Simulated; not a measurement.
# ScTlTe2: the effect of target pressure

ScTlTe2:

```
Tl Te Sc
1.0
     2.13690    1.23374    8.07317
    -2.13690    1.23374    8.07317
     0.00000   -2.46748    8.07317
Tl Te Sc
1 2 1
Direct
  0.50000 0.50000 0.50000
  0.26552 0.26552 0.26552
  0.73448 0.73448 0.73448
  0.00000 0.00000 0.00000
```

The cell comes from a database or a generator and needn't be the stable form of this composition.

Alike in all runs:

- Program: an electronic-structure code
- Task: relaxation of cell and atoms
- Functional: r2SCAN
- Potentials or basis: built-in PAW
- Cutoff: 500 eV (not typed: the program's choice for these potentials)
- k mesh: 7 × 7 × 7
- Occupations: fermi-dirac, width 0.05 eV
- Spin: no spin polarisation

Each run relaxes the cell or the atoms first.

One run gave: relaxed volume 30.36 Å³/atom. Which target pressure did it use?
A. 30 GPa
B. 0 GPa
C. 5 GPa
D. 20 GPa
E. 2 GPa

E.

| target pressure | relaxed volume (Å³/atom) |
| --- | --- |
| 0 GPa | 31.84 |
| 2 GPa | 30.36 |
| 5 GPa | 28.57 |
| 10 GPa | 26.51 |
| 20 GPa | 23.72 |
| 30 GPa | 21.92 |

Caveats: the plane-wave basis is chosen anew once the cell has moved, so the energies of steps on either side of that aren't comparable; the PAW data sets come from PBE, with cores solved anew for the run's functional, which leaves a small shift of forces and pressure; the volume moved by over 15 % (some runs).

Timing: 6 timed runs behind this (r2SCAN cell relaxation; inputs of 4 atoms) needed 59 s to 1.9 min of wall time each (median 84 s), on 2 threads of Arm Neoverse V1. Launch command: `dft run input.yaml --threads 2 --pin off --max-ram 5632MiB --backend cpu --events-out ev --progress --plain --runs-dir out`. The hosts were shared, so the times are rough. The program was a development build.
